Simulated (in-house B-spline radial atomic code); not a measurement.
# No³³⁺: ionisation energy by several methods

How far do functionals differ on the ionisation energy of No³³⁺? Each run solves No³³⁺ and then the next ion ([Xe] 4f14).

The numbers are computed with in-house B-spline radial atomic code version 1 (scalar-relativistic (X2C), several functionals, spin-polarised, exact exchange averaged over the configuration; spherical all-electron atom at the radial basis limit), except any that are marked as measured or tabulated.

## 1. The system

```
element       : nobelium (Z = 102)
charge        : +33
electrons     : 69
configuration : [Xe] 4f14 5d1
nucleus       : Fermi, rms radius 5.899 fm
```

The outer shells:

[Xe] 4f14 5d1
```
[Xe] core
4f [↑↓][↑↓][↑↓][↑↓][↑↓][↑↓][↑↓]
5d [↑ ][  ][  ][  ][  ]
```

Where spins are not typed, each open shell is filled with up spins first.

## 2. ωB97X

Input settings:

```ini
Z = 102
electrons = 69.0
configuration = [Xe] 4f14 5d1
hamiltonian = x2c
method = wb97x
spin_polarised = True
nucleus = fermi
rms_radius = 5.8989240695087215
mass_number = 259
atomic_mass = 259.100998364
speed_of_light = 137.035999084
exact_exchange = averaged over the configuration
```

Started as:

```bash
$ python run_scf.py task.json out
```

One command runs all members of the session, one after another, from task.json.

Results of the run (chosen fields of its result record, rounded):

```text
{
  "status": "converged",
  "scf [iteration, energy, orbital gradient]": [
    [1, -35875.7572452, 7.43],
    [2, -36073.5774491, 3.02],
    [3, -36114.3911204, 0.99],
    [4, -36118.361062, 0.302],
    [5, -36118.6502585, 0.119],
    [6, -36118.7237419, 0.00478],
    [7, -36118.7237735, 0.000133],
    [8, -36118.7237735, 7.08e-06],
    [9, -36118.7237735, 2.47e-07]
  ],
  "energy [hartree]": {"total": -36118.7237735, "kinetic": 47400.8710073, "nuclear": -93551.1933643, "coulomb": 10585.1604049, "exact_exchange": -95.1033157541, "xc": -458.458505691},
  "orbitals [hartree, bohr; first row names the columns]": [
    ["name", "occ", "eps", "<r>", "<r^2>", "<1/r>", "r_max"],
    ["1s up", 1.0, -5525.469, 0.010607, 0.00016655, 179.68, 0.0055021],
    ["1s down", 1.0, -5525.469, 0.010606, 0.00016655, 179.68, 0.0055021],
    ["2s up", 1.0, -1107.6279, 0.047533, 0.0027567, 43.839, 0.040579],
    ["2s down", 1.0, -1107.6107, 0.047532, 0.0027567, 43.839, 0.040579],
    ["2p up", 3.0, -899.76278, 0.045874, 0.0026043, 28.615, 0.035058],
    ["2p down", 3.0, -899.74653, 0.045873, 0.0026042, 28.615, 0.035058],
    ["3s up", 1.0, -316.65012, 0.12512, 0.018097, 15.126, 0.11667],
    ["3s down", 1.0, -316.6425, 0.12512, 0.018097, 15.126, 0.11667],
    ["3p up", 3.0, -259.90075, 0.1311, 0.020081, 11.175, 0.12116],
    ["3p down", 3.0, -259.89232, 0.1311, 0.02008, 11.175, 0.12116],
    ["3d up", 5.0, -214.20784, 0.12126, 0.01718, 9.8732, 0.1001],
    ["3d down", 5.0, -214.19327, 0.12126, 0.017181, 9.873, 0.1001],
    ["4s up", 1.0, -111.71736, 0.26833, 0.081451, 6.3517, 0.25815],
    ["4s down", 1.0, -111.70215, 0.26835, 0.081456, 6.3508, 0.25816],
    ["4p up", 3.0, -92.937389, 0.29111, 0.096351, 5.0095, 0.27884],
    ["4p down", 3.0, -92.923724, 0.2911, 0.096339, 5.0091, 0.27886],
    ["4d up", 5.0, -75.579679, 0.30113, 0.10416, 4.4216, 0.28218],
    ["4d down", 5.0, -75.561244, 0.30109, 0.10413, 4.4217, 0.28221],
    ["5s up", 1.0, -51.281202, 0.51723, 0.29829, 3.0143, 0.51043],
    ["5s down", 1.0, -51.199127, 0.51679, 0.29783, 3.019, 0.51007],
    ["5p up", 3.0, -44.422326, 0.5653, 0.35706, 2.5087, 0.55974],
    ["5p down", 3.0, -44.321841, 0.56498, 0.35673, 2.5112, 0.5595],
    ["4f up", 7.0, -59.087116, 0.28741, 0.095178, 4.0747, 0.23881],
    ["4f down", 7.0, -59.071302, 0.28733, 0.095108, 4.0753, 0.23882],
    ["5d up", 1.0, -37.579656, 0.60913, 0.41701, 2.2292, 0.60296]
  ],
  "sum_r [bohr^k]": {"-1": 982.0989, "1": 16.99255, "2": 6.61889},
  "radius_at_0.001 [bohr]": 1.342,
  "radius_enclosing_fraction [bohr]": {"0.5": 0.212, "0.9": 0.5133, "0.99": 0.8169},
  "slater [hartree]": {
    "F0(5p up,5p up)": 1.5839,
    "F2(5p up,5p up)": 0.8498,
    "F0(5p up,5p down)": 1.5843,
    "F2(5p up,5p down)": 0.84986,
    "F0(5p up,5d up)": 1.5222,
    "F2(5p up,5d up)": 0.80324,
    "G1(5p up,5d up)": 1.012,
    "G3(5p up,5d up)": 0.64698,
    "F0(5p down,5p down)": 1.5848,
    "F2(5p down,5p down)": 0.84992,
    "F0(5p down,5d up)": 1.5226,
    "F2(5p down,5d up)": 0.80318,
    "F0(5d up,5d up)": 1.4699,
    "F2(5d up,5d up)": 0.77692,
    "F4(5d up,5d up)": 0.53968
  },
  "ionisation_energy [hartree]": 37.996371
}
```

Wall time 2.6 s (1 thread, shared host).

The run also solves the next ion with the same method; the record keeps the difference, ionisation_energy. radius_at_0.001 is where the density falls to 0.001 electrons per bohr³.

Radial density 4πr²n(r) and radial functions P(r) = rR(r):

```csv
r (bohr),4πr²n,5p down,5d up
0.00116,76.12,0.0192,0.0001
0.00173,104.4,0.0327,0.0003
0.00256,134.4,0.0554,0.0008
0.00381,160.0,0.0943,0.0022
0.00565,169.5,0.1572,0.0059
0.00840,156.2,0.2538,0.0157
0.0125,134.3,0.3834,0.0406
0.0185,142.7,0.5102,0.0984
0.0275,191.1,0.5372,0.2207
0.0408,201.2,0.3000,0.4277
0.0607,160.7,-0.2616,0.6561
0.0901,193.4,-0.7186,0.6325
0.134,168.4,-0.2541,0.0154
0.199,131.8,0.8537,-0.8452
0.295,132.0,0.5809,-0.6244
0.438,52.42,-1.1696,0.8899
0.651,21.12,-1.4818,1.5174
0.967,1.595,-0.4237,0.5980
1.44,0.006554,-0.0240,0.0536
2.13,3.565e-07,0.0001,0.0005
```

On the record's full grid the radial density has clear maxima near r = 0.0056, 0.034, 0.11, 0.24 bohr.

X-ray form factor of the spherical density:

```csv
sinθ/λ (1/Å),f (electrons)
0,69.000
0.1,68.515
0.2,67.100
0.3,64.862
0.4,61.964
0.6,54.964
0.8,47.581
1,40.831
1.4,30.436
1.8,23.422
2.5,16.326
4,10.533
6,6.080
```

## 3. CAM-B3LYP

Settings: those of step 2 with these lines changed.

```diff
@@ -4,3 +4,3 @@
 hamiltonian = x2c
-method = wb97x
+method = camb3lyp
 spin_polarised = True
```

Results of the run:

```text
{
  "status": "converged",
  "scf [iteration, energy, orbital gradient]": [
    [1, -35874.9060461, 7.43],
    [2, -36072.562533, 3.0],
    [3, -36113.4955622, 0.977],
    [4, -36117.4765911, 0.294],
    [5, -36117.7635232, 0.121],
    [6, -36117.8375195, 0.00473],
    [7, -36117.8375511, 9.27e-05],
    [8, -36117.8375511, 8.25e-06],
    [9, -36117.8375511, 9.47e-08]
  ],
  "energy [hartree]": {"total": -36117.8375511, "kinetic": 47395.8056661, "nuclear": -93545.4129461, "coulomb": 10584.442885, "exact_exchange": -108.728336343, "xc": -443.944819821},
  "orbitals [hartree, bohr; first row names the columns]": [
    ["name", "occ", "eps", "<r>"],
    ["1s up", 1.0, -5526.9161, 0.010607],
    ["1s down", 1.0, -5526.916, 0.010607],
    ["2s up", 1.0, -1108.0711, 0.047532],
    ["2s down", 1.0, -1108.0535, 0.047532],
    ["2p up", 3.0, -900.1805, 0.045871],
    ["2p down", 3.0, -900.16358, 0.04587],
    ["3s up", 1.0, -316.83091, 0.12511],
    ["3s down", 1.0, -316.8232, 0.12511],
    ["3p up", 3.0, -260.05769, 0.13109],
    ["3p down", 3.0, -260.04915, 0.13109],
    ["3d up", 5.0, -214.31752, 0.12126],
    ["3d down", 5.0, -214.30273, 0.12126],
    ["4s up", 1.0, -111.78187, 0.26834],
    ["4s down", 1.0, -111.76437, 0.26834],
    ["4p up", 3.0, -92.987968, 0.29109],
    ["4p down", 3.0, -92.971344, 0.29107],
    ["4d up", 5.0, -75.602089, 0.30113],
    ["4d down", 5.0, -75.580236, 0.30109],
    ["5s up", 1.0, -51.268903, 0.51733],
    ["5s down", 1.0, -51.185193, 0.51693],
    ["5p up", 3.0, -44.398465, 0.56591],
    ["5p down", 3.0, -44.296635, 0.56562],
    ["4f up", 7.0, -59.080748, 0.28743],
    ["4f down", 7.0, -59.062922, 0.28734],
    ["5d up", 1.0, -37.561002, 0.61106]
  ],
  "sum_r [bohr^k]": {"-1": 982.0094, "1": 16.99846, "2": 6.627934},
  "ionisation_energy [hartree]": 38.0161693
}
```

It took 2.3 s on 1 thread, shared host.

## 4. TPSSh

Settings: those of step 3 with these lines changed.

```diff
@@ -4,3 +4,3 @@
 hamiltonian = x2c
-method = camb3lyp
+method = tpssh
 spin_polarised = True
```

Results of the run:

```text
{
  "status": "converged",
  "scf [iteration, energy, orbital gradient]": [
    [1, -36114.5597988, 0.174],
    [2, -36114.5669052, 0.00233],
    [3, -36114.5669167, 0.000919],
    [4, -36114.5669175, 0.00039],
    [5, -36114.5669176, 4.77e-05],
    [6, -36114.5669176, 1.3e-05],
    [7, -36114.5669176, 3.33e-06],
    [8, -36114.5669176, 1.59e-06],
    [9, -36114.5669176, 2.15e-07]
  ],
  "energy [hartree]": {"total": -36114.5669176, "kinetic": 47387.317858, "nuclear": -93535.8846197, "coulomb": 10583.5141697, "exact_exchange": -54.1651016377, "xc": -495.349223994},
  "orbitals [hartree, bohr; first row names the columns]": [
    ["name", "occ", "eps", "<r>"],
    ["1s up", 1.0, -5524.9926, 0.010606],
    ["1s down", 1.0, -5524.9928, 0.010606],
    ["2s up", 1.0, -1106.8721, 0.047528],
    ["2s down", 1.0, -1106.8571, 0.047528],
    ["2p up", 3.0, -899.081, 0.045867],
    ["2p down", 3.0, -899.06652, 0.045867],
    ["3s up", 1.0, -316.20353, 0.1251],
    ["3s down", 1.0, -316.19775, 0.1251],
    ["3p up", 3.0, -259.47785, 0.13108],
    ["3p down", 3.0, -259.47089, 0.13107],
    ["3d up", 5.0, -213.76881, 0.12127],
    ["3d down", 5.0, -213.75536, 0.12127],
    ["4s up", 1.0, -111.45436, 0.26837],
    ["4s down", 1.0, -111.43997, 0.26839],
    ["4p up", 3.0, -92.696271, 0.29111],
    ["4p down", 3.0, -92.683952, 0.29111],
    ["4d up", 5.0, -75.330138, 0.30118],
    ["4d down", 5.0, -75.312913, 0.30115],
    ["5s up", 1.0, -51.081093, 0.51746],
    ["5s down", 1.0, -50.999311, 0.51702],
    ["5p up", 3.0, -44.252273, 0.56578],
    ["5p down", 3.0, -44.154131, 0.56553],
    ["4f up", 7.0, -58.846687, 0.2875],
    ["4f down", 7.0, -58.829688, 0.28742],
    ["5d up", 1.0, -37.406448, 0.61055]
  ],
  "sum_r [bohr^k]": {"-1": 981.8907, "1": 16.99934, "2": 6.627489},
  "ionisation_energy [hartree]": 38.0023407
}
```

Run time: 1.2 s. Hardware: 1 thread, shared host.

Meta-GGA runs start from a PBE run whose iterations are not counted.

## 5. All methods side by side

| method | rung | total energy (hartree) | ΔSCF (eV) | −ε highest (eV) | ΔSCF less tabulated (eV) |
| --- | --- | --- | --- | --- | --- |
| TPSSh | global hybrid | -36114.5669 | 1034.10 | 1017.88 (5d up) | -10.90 |
| ωB97X | range-separated hybrid | -36118.7238 | 1033.93 | 1022.59 (5d up) | -11.07 |
| CAM-B3LYP | range-separated hybrid | -36117.8376 | 1034.47 | 1022.09 (5d up) | -10.53 |

**Reading.** The tabulated ionisation energy is 1045 ± 5 eV (tabulated theoretical; NIST Atomic Spectra Database). CAM-B3LYP comes nearest (-10.53 eV) and ωB97X is farthest (-11.07 eV, 1.1 %). All methods miss on the same side by much the same amount, which points to something that they share. Relativistic terms that these runs lack can be as large as the gaps between close methods, so the nearest may be so by luck. Spin-orbit coupling is left out. Open shells are averaged (over orientations, and over spins where the run is restricted), while tables refer to the lowest levels.

What each method cost (CPU seconds, one thread, shared host; runs marked * also made radial tables):

| method | CPU time | miss (eV) |
| --- | --- | --- |
| TPSSh | 1.2 s | -10.90 |
| CAM-B3LYP | 2.3 s | -10.53 |
| ωB97X* | 2.6 s | -11.07 |
